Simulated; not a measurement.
# CoO: how settings move the results, part 3 of 3

The task, for CoO: make a cell with atoms moved and axes strained at random, then sweep the plane-wave cutoff on the displaced cell.

DFT PBEsol, scalar-relativistic, plane waves, PAW.

### Step 7. Plane-wave cutoff on the displaced cell set to 350 eV

input.yaml

```yaml
crystal:
  lattice:
    - [1.5210358742, 0.8906656969, 2.4636617863]
    - [-1.4957237136, 0.8860187619, 2.4496992169]
    - [0.0086317166, -1.7406833793, 2.4438557178]
  atoms:
    - { symbol: Co, position: [0.0142096477, 0.0226664402, -0.0784363012], spin: 2.57 }
    - { symbol: O, position: [0.5362004835, 0.4572190186, 0.5337932506], spin: 0.38 }
basis:
  ecutwfc: 350
kpoints:
  mp_grid: { grid: [12, 12, 12] }
hamiltonian:
  xc: pbesol
scf:
  occupations: { method: gaussian, width: 0.1 }
output:
  forces: true
  stress: true
  eigenvalues: true
  populations: true
magnetization:
  spin_polarized: true
```

Started as:

```sh
$ dft run input.yaml --threads 1 --pin off --max-ram 2560MiB --backend cpu --events-out ev --progress --plain --runs-dir out
```

What it wrote:

```text
Warning: basis.ecutwfc = 350 eV is below the records' recommended 420 eV, and the density's cutoff is lower with it unless basis.ecutrho_ratio is high enough to keep the records' density cutoff: compare with a run at a higher cutoff
Warning: RAYON_NUM_THREADS=1 ignored (pool sized by the plan → 1); use --threads N
Engine: dft, x86_64-unknown-linux-gnu
Pseudopotentials: kind: paw
Pseudopotential: Co, paw, valence charge 17, recommended cutoff 420 eV (normal), Co.paw
Pseudopotential: O, paw, valence charge 6, recommended cutoff 420 eV (normal), O.paw
Functional definition: PBEsol
  exchange = pbesol_x
  correlation = pbesol_c
Crystal: 2 atoms, lattice volume = 19.449 Å³
Basis set: ecut = 350 eV, 285 PW (Γ), exchange–correlation on 40×40×40 points (8 copies of the dense FFT grid, shifted against one another)
Bands: 17, of which v1, the nominal top of the filled ones, is band 12 counted from 1 (11 counted from 0)
Symmetry: 1 space group operations
Space group: P1 (ITA 1), of the structure as read, at distance tolerance 2.7e-5 Å
Magnetic group: BNS 1.1 (UNI 1), of the structure as read, at distance tolerance 2.7e-5 Å
k-points: 868 of 1728 (time reversal used)
Non-local potential: Co, projectors of the file, l = 0: 3, l = 1: 2, l = 2: 3, l = 3: 1
Non-local potential: O, projectors of the file, l = 0: 2, l = 1: 2, l = 2: 1
PAW form: soft (Blöchl's): semilocal exchange-correlation on the pseudo side does not see the compensation charge
PAW frozen core: Co, regenerated for the run's functional, and the local potential with it (the file was generated under x = pbe(κ = 0.804, μ = 0.2195149727645171), c = pbe(β = 0.06672455060314922))
PAW frozen core: O, regenerated for the run's functional, and the local potential with it (the file was generated under x = pbe(κ = 0.804, μ = 0.2195149727645171), c = pbe(β = 0.06672455060314922))
PAW one-centre angular grid: Co, 590 points (default); XC on 64 Gauss nodes
PAW one-centre angular grid: O, 110 points (default); XC on 64 Gauss nodes
Initial density: superposition of atomic densities (chi_scale 0.1, normalization cell, long waves kept (reshape's long-wave potential 0.00 eV rms))
Starting moments: Σ|m| = 2.95 μB on 2 of 2 sites
Initial wavefunctions: pseudopotential atomic-orbital guess
Functional: x = pbesol(κ = 0.804, μ = 0.12345679012345678), c = pbesol(β = 0.046)
SCF iter   1: F=—  HF=-5650.826576 eV  |F-HF|=—  |Δ(HF+E_count)|=         —  Δρ=1.81e-1 (↑8.40e-2 ↓1.81e-1)  dr2=8.50e0  dr2_m=1.06e0  M=1.821 μB ∫|m|=1.822 μB  β_m=0.30  ethr=3.10e-3  ⟨swp⟩=4.3  Hψ=122591  notcnv=0
Mixer restart at iter 1: flushing history
preconditioner: auto → none  [metal: Δε(μ)=0.000 eV  Ē_g=13.017 eV  σ=0.100 eV  W_gap=0.00  n_scr=8 (ndim 8)  ℏωp=32.6 eV  f_vac=0.000  D(μ)=4.09/eV (n_scr^D=64)  sad-step TF]
SCF iter   2: F=—  HF=-5650.775210 eV  |F-HF|=—  |Δ(HF+E_count)|=   5.14e-2  Δρ=6.31e-2 (↑3.74e-2 ↓6.31e-2)  dr2=1.67e0  dr2_m=8.21e-2  M=2.220 μB ∫|m|=2.221 μB  β_m=0.38  ethr=3.10e-3  ⟨swp⟩=2.8  Hψ=73086  notcnv=0  defer=1163
SCF iter   3: F=—  HF=-5651.197725 eV  |F-HF|=—  |Δ(HF+E_count)|=   4.23e-1  Δρ=4.89e-2 (↑3.36e-2 ↓4.89e-2)  dr2=1.15e-1  dr2_m=2.36e-1  M=2.714 μB ∫|m|=2.718 μB  β_m=0.58  ethr=3.10e-3  ⟨swp⟩=2.9  Hψ=62156  notcnv=0  defer=1091
SCF iter   4: F=—  HF=-5651.890521 eV  |F-HF|=—  |Δ(HF+E_count)|=   6.93e-1  Δρ=6.43e-2 (↑1.64e-2 ↓6.43e-2)  dr2=4.54e-1  dr2_m=2.00e-1  M=2.916 μB ∫|m|=2.923 μB  β_m=0.61  ethr=4.98e-4  ⟨swp⟩=2.0  Hψ=64722  notcnv=0  defer=1052
SCF iter   5: F=—  HF=-5651.977037 eV  |F-HF|=—  |Δ(HF+E_count)|=   8.65e-2  Δρ=2.03e-2 (↑1.81e-2 ↓2.03e-2)  dr2=4.00e-2  dr2_m=5.71e-2  M=2.948 μB ∫|m|=2.957 μB  β_m=0.73  ethr=4.98e-4  ⟨swp⟩=2.3  Hψ=58486  notcnv=0  defer=1052
SCF iter   6: F=—  HF=-5652.027763 eV  |F-HF|=—  |Δ(HF+E_count)|=   5.07e-2  Δρ=9.39e-3 (↑2.97e-3 ↓9.39e-3)  dr2=1.69e-2  dr2_m=2.35e-3  M=2.957 μB ∫|m|=2.969 μB  β_m=0.80  ethr=1.74e-4  ⟨swp⟩=2.0  Hψ=64875  notcnv=0  defer=1054
SCF iter   7: F=—  HF=-5652.029424 eV  |F-HF|=—  |Δ(HF+E_count)|=   1.66e-3  Δρ=4.22e-3 (↑8.39e-4 ↓4.22e-3)  dr2=2.72e-3  dr2_m=7.00e-4  M=2.955 μB ∫|m|=2.968 μB  β_m=0.85  ethr=7.33e-5  ⟨swp⟩=2.1  Hψ=36320  notcnv=0  defer=1054
SCF iter   8: F=—  HF=-5652.029407 eV  |F-HF|=—  |Δ(HF+E_count)|=   1.72e-5  Δρ=7.18e-4 (↑2.12e-4 ↓7.18e-4)  dr2=8.11e-5  dr2_m=1.89e-5  M=2.955 μB ∫|m|=2.967 μB  β_m=0.92  ethr=1.18e-5  ⟨swp⟩=2.1  Hψ=37510  notcnv=0  defer=1054
SCF iter   9: F=—  HF=-5652.029404 eV  |F-HF|=—  |Δ(HF+E_count)|=   2.89e-6  Δρ=1.65e-4 (↑6.69e-5 ↓1.65e-4)  dr2=4.36e-6  dr2_m=1.45e-6  M=2.956 μB ∫|m|=2.968 μB  β_m=0.87  ethr=3.53e-7  ⟨swp⟩=2.0  Hψ=47926  notcnv=0  defer=1054
SCF iter  10: F=—  HF=-5652.029405 eV  |F-HF|=—  |Δ(HF+E_count)|=   4.63e-7  Δρ=4.04e-5 (↑1.27e-5 ↓4.04e-5)  dr2=2.06e-7  dr2_m=8.46e-8  M=2.956 μB ∫|m|=2.968 μB  β_m=0.93  ethr=1.90e-8  ⟨swp⟩=2.2  Hψ=38902  notcnv=0  defer=1054
SCF iter  11: F=—  HF=-5652.029405 eV  |F-HF|=—  |Δ(HF+E_count)|=   3.62e-8  Δρ=1.38e-5 (↑6.28e-6 ↓1.38e-5)  dr2=2.44e-8  dr2_m=1.25e-8  M=2.956 μB ∫|m|=2.968 μB  β_m=0.97  ethr=8.97e-10  ⟨swp⟩=2.1  Hψ=42371  notcnv=0  defer=1054
SCF iter  12: F=-5652.029405 eV  HF=-5652.029405 eV  |F-HF|=1.89e-9  |Δ(HF+E_count)|=   7.24e-9  Δρ=3.03e-6 (↑2.94e-6 ↓3.03e-6)  dr2=2.28e-9  dr2_m=4.73e-10  M=2.956 μB ∫|m|=2.968 μB  ethr=1.06e-10  ⟨swp⟩=4.5  Hψ=101256  notcnv=0
SCF 1 converged in 12 iterations: F = -5652.029405 eV  dr2 = 2.28e-9
SCF converged after 12 iterations
Magnetization: 2.9556 μB (12.9778 up, 10.0222 down)
Absolute magnetization: 2.9679 μB (∫|ρ↑−ρ↓|, with the PAW one-centre terms)
Spin contamination: 0.0081 ħ² per cell (⟨S²⟩ above its minimum at these occupations)
Per-site moments (μB) at R_I (Å): [(2.3377784548070046, 0.7642968419309764), (0.346411781006165, 0.7642968419309764)]
Free energy (F): -5652.029405 eV
Harris-Foulkes:  -5652.029405 eV  (|F-HF|=1.89e-9)
Internal energy: -5652.013468 eV  (E = F + TS)
E sigma→0 (E₀):  -5652.021437 eV
Entropy (-TS):   -0.015936 eV (-7.968 meV/atom)
Fermi energy:    13.690116 eV
--- Per-component energies (eV) ---
  E_band       = -310.773867
  E_kinetic    = 619.114460
  E_local      = -3477.259960  (includes V_loc(G=0)·N_el)
  E_nonlocal   = 518.017114
  E_hartree    = 1427.280206
  E_xc         = -226.631097
  E_vxc        = -292.772349  (∫ρ·V_xc dr)
  E_paw        = -1640.925080  (= ΣΔE_a)
  E_vpaw       = -532.440779  (= ΣTr[D̂ρ^β])
  E_aug_tail   = 0.004043  (compensation charges beyond the density's cutoff)
  E_ewald      = -2871.836861
  E_core_change = 0.223707  (= ΣΔE_core)
  E_smearing   = -0.015936  (= −TS)
  E_closure    = -0.000000  (closes the sum)
  Σ components = -5652.029405   (vs F -5652.029405, Δ=0.00e0)
--- Forces (eV/Å), atoms counted from 1 ---
  atom   1  Co     0.83207547    -0.38831807     0.68653535
  atom   2  O     -0.83207510     0.38832476    -0.68653848
  max |Σ_I F_I| component: 6.69e-6 eV/Å
--- Stress (GPa, compression-positive) ---
        3.242239      -4.880358       9.241571
       -4.880370      -9.995052      -3.090168
        9.241592      -3.090186      -3.426596
  P = ⅓ Tr σ = -3.3931 GPa (-33.931 kbar)
--- Band table (eV; the first three rows and the last of 1736) ---
  k-point 0 ↑: bands = ["-82.9093", "-46.3596", "-46.2973", "-46.2720", "-6.7599", "8.5061", "9.0457", "9.1539", "10.5205", "10.5366", "11.7931", "11.8797", "12.3474", "14.2795", "29.5536", "30.8808", "31.0735"]
  k-point 1 ↑: bands = ["-82.9093", "-46.3600", "-46.2998", "-46.2726", "-6.6910", "8.2928", "8.8888", "8.9692", "10.5494", "10.5706", "11.5820", "12.0633", "12.4723", "14.8195", "28.3086", "30.8421", "30.8792"]
  k-point 2 ↑: bands = ["-82.9088", "-46.3610", "-46.3064", "-46.2740", "-6.4966", "7.7261", "8.4580", "8.5552", "10.6528", "10.6895", "11.3778", "12.4813", "12.8233", "15.9039", "26.3999", "30.0763", "30.2755"]
  k-point 867 ↓: bands = ["-79.9273", "-43.4424", "-43.4104", "-43.3972", "-4.9370", "5.9563", "8.6600", "9.0769", "13.4645", "13.6087", "13.9413", "15.4629", "16.1695", "19.3604", "23.2534", "27.4819", "27.9734"]
--- Löwdin populations: 2 sites ---
  site symbol       q [e]    m [muB]
     0     Co     15.9454     2.4838
     1      O      6.9230     0.4723
  spilling = 0.005724 (of n_electrons = 23.000000)
```

Run time: 49 s. Hardware: 1 thread of Intel Xeon 6975P-C (Granite Rapids), shared host; peak memory 0.8 GiB.

Read-out: -2826.0107 eV/atom at zero smearing, pressure -3.39 GPa, largest force 1.147 eV/Å and no gap on the mesh. Site moments in spheres: Co +2.34, O +0.35 μB; cell moment 2.96 μB. The log warns that the cutoff lies under the recommended one.

### Step 8. Plane-wave cutoff on the displaced cell set to 600 eV

input.yaml: that of step 7 with these lines changed.

```diff
@@ -9,3 +9,3 @@
 basis:
-  ecutwfc: 350
+  ecutwfc: 600
 kpoints:
```

Started as:

```sh
$ dft run input.yaml --threads 1 --pin off --max-ram 2560MiB --backend cpu --events-out ev --progress --plain --runs-dir out
```

What it wrote:

```text
Warning: RAYON_NUM_THREADS=1 ignored (pool sized by the plan → 1); use --threads N
[... 7 set-up lines as earlier in the session ...]
Crystal: 2 atoms, lattice volume = 19.449 Å³
Basis set: ecut = 600 eV, 637 PW (Γ), exchange–correlation on 50×48×48 points (8 copies of the dense FFT grid, shifted against one another)
Bands: 17, of which v1, the nominal top of the filled ones, is band 12 counted from 1 (11 counted from 0)
[... 2 set-up lines as earlier in the session ...]
Magnetic group: BNS 1.1 (UNI 1), of the structure as read, at distance tolerance 2.7e-5 Å
k-points: 868 of 1728 (time reversal used)
[... 8 set-up lines as earlier in the session ...]
Starting moments: Σ|m| = 2.95 μB on 2 of 2 sites
[... 2 set-up lines as earlier in the session ...]
SCF iter   1: F=—  HF=-5650.928375 eV  |F-HF|=—  |Δ(HF+E_count)|=         —  Δρ=1.72e-1 (↑8.15e-2 ↓1.72e-1)  dr2=8.01e0  dr2_m=8.72e-1  M=1.898 μB ∫|m|=1.898 μB  β_m=0.30  ethr=3.10e-3  ⟨swp⟩=5.9  Hψ=130912  notcnv=0
Mixer restart at iter 1: flushing history
preconditioner: auto → none  [metal: Δε(μ)=0.000 eV  Ē_g=13.015 eV  σ=0.100 eV  W_gap=0.00  n_scr=8 (ndim 8)  ℏωp=32.6 eV  f_vac=0.000  D(μ)=4.17/eV (n_scr^D=64)  sad-step TF]
SCF iter   2: F=—  HF=-5651.046604 eV  |F-HF|=—  |Δ(HF+E_count)|=   1.18e-1  Δρ=6.15e-2 (↑3.66e-2 ↓6.15e-2)  dr2=1.60e0  dr2_m=7.26e-2  M=2.261 μB ∫|m|=2.261 μB  β_m=0.38  ethr=3.10e-3  ⟨swp⟩=3.0  Hψ=77461  notcnv=0  defer=1144
SCF iter   3: F=—  HF=-5651.424913 eV  |F-HF|=—  |Δ(HF+E_count)|=   3.78e-1  Δρ=4.83e-2 (↑3.43e-2 ↓4.83e-2)  dr2=1.10e-1  dr2_m=2.39e-1  M=2.742 μB ∫|m|=2.746 μB  β_m=0.53  ethr=3.10e-3  ⟨swp⟩=2.7  Hψ=58558  notcnv=0  defer=1086
SCF iter   4: F=—  HF=-5651.983208 eV  |F-HF|=—  |Δ(HF+E_count)|=   5.58e-1  Δρ=6.18e-2 (↑1.83e-2 ↓6.18e-2)  dr2=3.83e-1  dr2_m=2.05e-1  M=2.917 μB ∫|m|=2.924 μB  β_m=0.65  ethr=4.79e-4  ⟨swp⟩=2.1  Hψ=63495  notcnv=0  defer=1053
SCF iter   5: F=—  HF=-5652.117277 eV  |F-HF|=—  |Δ(HF+E_count)|=   1.34e-1  Δρ=2.07e-2 (↑2.07e-2 ↓1.94e-2)  dr2=5.42e-2  dr2_m=5.84e-2  M=2.953 μB ∫|m|=2.962 μB  β_m=0.65  ethr=4.79e-4  ⟨swp⟩=2.8  Hψ=59961  notcnv=0  defer=1053
SCF iter   6: F=—  HF=-5652.171398 eV  |F-HF|=—  |Δ(HF+E_count)|=   5.41e-2  Δρ=6.36e-3 (↑6.36e-3 ↓4.67e-3)  dr2=1.00e-2  dr2_m=1.13e-3  M=2.954 μB ∫|m|=2.965 μB  β_m=0.83  ethr=2.36e-4  ⟨swp⟩=2.0  Hψ=64846  notcnv=0  defer=1055
SCF iter   7: F=—  HF=-5652.172867 eV  |F-HF|=—  |Δ(HF+E_count)|=   1.47e-3  Δρ=5.42e-3 (↑2.13e-3 ↓5.42e-3)  dr2=1.86e-3  dr2_m=2.37e-3  M=2.959 μB ∫|m|=2.972 μB  β_m=0.77  ethr=4.35e-5  ⟨swp⟩=2.2  Hψ=50550  notcnv=0  defer=1055
SCF iter   8: F=—  HF=-5652.173178 eV  |F-HF|=—  |Δ(HF+E_count)|=   3.11e-4  Δρ=7.91e-4 (↑3.93e-4 ↓7.91e-4)  dr2=3.39e-5  dr2_m=5.41e-5  M=2.957 μB ∫|m|=2.969 μB  β_m=0.88  ethr=8.08e-6  ⟨swp⟩=2.1  Hψ=41409  notcnv=0  defer=1055
SCF iter   9: F=—  HF=-5652.173184 eV  |F-HF|=—  |Δ(HF+E_count)|=   6.60e-6  Δρ=1.99e-4 (↑1.99e-4 ↓1.07e-4)  dr2=2.97e-6  dr2_m=3.17e-6  M=2.957 μB ∫|m|=2.969 μB  β_m=0.94  ethr=1.47e-7  ⟨swp⟩=2.2  Hψ=49432  notcnv=0  defer=1055
SCF iter  10: F=—  HF=-5652.173184 eV  |F-HF|=—  |Δ(HF+E_count)|=   1.59e-7  Δρ=3.99e-5 (↑2.80e-5 ↓3.99e-5)  dr2=9.93e-8  dr2_m=1.63e-7  M=2.957 μB ∫|m|=2.969 μB  β_m=0.97  ethr=1.29e-8  ⟨swp⟩=2.6  Hψ=44354  notcnv=0  defer=1055
SCF iter  11: F=—  HF=-5652.173184 eV  |F-HF|=—  |Δ(HF+E_count)|=   5.44e-8  Δρ=1.32e-5 (↑7.10e-6 ↓1.32e-5)  dr2=2.23e-8  dr2_m=8.86e-9  M=2.957 μB ∫|m|=2.969 μB  β_m=0.99  ethr=4.32e-10  ⟨swp⟩=2.3  Hψ=44971  notcnv=0  defer=1055
SCF iter  12: F=-5652.173184 eV  HF=-5652.173184 eV  |F-HF|=6.25e-8  |Δ(HF+E_count)|=   2.13e-8  Δρ=1.93e-5 (↑5.17e-6 ↓1.93e-5)  dr2=7.78e-8  dr2_m=1.13e-8  M=2.957 μB ∫|m|=2.969 μB  ethr=9.68e-11  ⟨swp⟩=4.8  Hψ=118382  notcnv=0
SCF 1 converged in 12 iterations: F = -5652.173184 eV  dr2 = 7.78e-8
SCF converged after 12 iterations
Magnetization: 2.9569 μB (12.9785 up, 10.0215 down)
Absolute magnetization: 2.9693 μB (∫|ρ↑−ρ↓|, with the PAW one-centre terms)
Spin contamination: 0.0082 ħ² per cell (⟨S²⟩ above its minimum at these occupations)
Per-site moments (μB) at R_I (Å): [(2.3370692357537286, 0.7642968419309764), (0.34571588519801755, 0.7642968419309764)]
Free energy (F): -5652.173184 eV
Harris-Foulkes:  -5652.173184 eV  (|F-HF|=6.25e-8)
Internal energy: -5652.157264 eV  (E = F + TS)
E sigma→0 (E₀):  -5652.165224 eV
Entropy (-TS):   -0.015920 eV (-7.960 meV/atom)
Fermi energy:    13.717123 eV
--- Per-component energies (eV) ---
  E_band       = -310.166714
  E_kinetic    = 618.103585
  E_local      = -3474.957539  (includes V_loc(G=0)·N_el)
  E_nonlocal   = 516.038239
  E_hartree    = 1425.447740
  E_xc         = -226.455383
  E_vxc        = -292.547955  (∫ρ·V_xc dr)
  E_paw        = -1638.721371  (= ΣΔE_a)
  E_vpaw       = -527.713378  (= ΣTr[D̂ρ^β])
  E_aug_tail   = 0.000620  (compensation charges beyond the density's cutoff)
  E_ewald      = -2871.836861
  E_core_change = 0.223707  (= ΣΔE_core)
  E_smearing   = -0.015920  (= −TS)
  E_closure    = -0.000000  (closes the sum)
  Σ components = -5652.173184   (vs F -5652.173184, Δ=0.00e0)
--- Forces (eV/Å), atoms counted from 1 ---
  atom   1  Co     0.83215569    -0.37592914     0.68443563
  atom   2  O     -0.83214820     0.37597187    -0.68445229
  max |Σ_I F_I| component: 4.27e-5 eV/Å
--- Stress (GPa, compression-positive) ---
        3.153944      -5.006791       9.448415
       -5.006760     -10.115588      -3.202552
        9.448433      -3.202603      -3.601163
  P = ⅓ Tr σ = -3.5209 GPa (-35.209 kbar)
--- Band table (eV; the first three rows and the last of 1736) ---
  k-point 0 ↑: bands = ["-82.8718", "-46.3250", "-46.2627", "-46.2368", "-6.7309", "8.5182", "9.0545", "9.1634", "10.5395", "10.5574", "11.8120", "11.9022", "12.3675", "14.2987", "29.5590", "30.8861", "31.0787"]
  k-point 1 ↑: bands = ["-82.8716", "-46.3253", "-46.2651", "-46.2373", "-6.6616", "8.3068", "8.9014", "8.9847", "10.5701", "10.5926", "11.6044", "12.0868", "12.4955", "14.8390", "28.3161", "30.8492", "30.8833"]
  k-point 2 ↑: bands = ["-82.8710", "-46.3262", "-46.2716", "-46.2386", "-6.4666", "7.7417", "8.4726", "8.5718", "10.6748", "10.7129", "11.4018", "12.5072", "12.8490", "15.9241", "26.4090", "30.0784", "30.2810"]
  k-point 867 ↓: bands = ["-79.8879", "-43.4019", "-43.3692", "-43.3563", "-4.9049", "5.9594", "8.6684", "9.0900", "13.4907", "13.6338", "13.9663", "15.4898", "16.1982", "19.3777", "23.2532", "27.4836", "27.9741"]
--- Löwdin populations: 2 sites ---
  site symbol       q [e]    m [muB]
     0     Co     15.9445     2.4865
     1      O      6.9190     0.4715
  spilling = 0.005933 (of n_electrons = 23.000000)
```

It took 93 s on 1 thread of Intel Xeon 6975P-C (Granite Rapids), shared host; peak memory 1.2 GiB.

Read-out: -2826.0826 eV/atom at zero smearing, pressure -3.52 GPa, largest force 1.141 eV/Å and no gap on the mesh. Site moments in spheres: Co +2.34, O +0.35 μB; cell moment 2.96 μB.

### Step 9. Summary: the plane-wave cutoff on the displaced cell

ΔE: energy per atom at zero smearing, less that of the run at 600 eV. Pressure is positive in compression and holds a correction for the finite cutoff (Pulay stress).

| cutoff (eV) | ΔE (meV/atom) | pressure (GPa) | largest change of a force component (eV/Å) | cell moment (μB) | plane waves at Γ | SCF cycles | CPU time |
| --- | --- | --- | --- | --- | --- | --- | --- |
| 200 | 13561 | 0.74 | 1.638 | 2.83 | 133 | 11 | 31 s |
| 250 | 2859 | -11.51 | 0.507 | 2.77 | 169 | 14 | 40 s |
| 300 | 514 | -2.61 | 0.127 | 2.95 | 253 | 12 | 43 s |
| 350 | 71.9 | -3.39 | 0.012 | 2.96 | 285 | 12 | 49 s |
| 420 | 5.46 | -3.52 | 0.001 | 2.96 | 359 | 12 | 66 s |
| 600 | 0.00 | -3.52 | 0.000 | 2.96 | 637 | 12 | 93 s |

Times: CPU seconds on a shared machine, a rough guide.

### Step 10. Outcome

The summary covers parts 1 to 3.

| quantity | value |
| --- | --- |
| displaced cell | pressure -3.5 GPa, no gap on the mesh, moments Co +2.34, O +0.35 μB |
| plane-wave cutoff on the displaced cell: within 10 and 1 meV/atom of 600 eV from | 420 eV; none of the others |

The energy still moves by 5.46 meV/atom between the last two values of the plane-wave cutoff on the displaced cell, so 1 meV/atom is not shown to be reached. Much of this error cancels in differences between similar cells. The pressure is off by up to 8.0 GPa. Forces stay within 0.01 eV/Å of the reference from 420 eV on. The cell's moment varies from 2.77 to 2.96 μB over the series. The listed cell is far from this method's equilibrium (-9.0 GPa, forces up to 0.00 eV/Å), so its values are not those of the relaxed crystal. In some runs cutoff or mesh lie under the advised values, so their numbers carry a basis error. With one magnetic atom in the cell only ferromagnetic order fits, and no U was applied, so an antiferromagnetic state was not tested. Without a U such compounds often come out metallic though many are antiferromagnetic insulators.
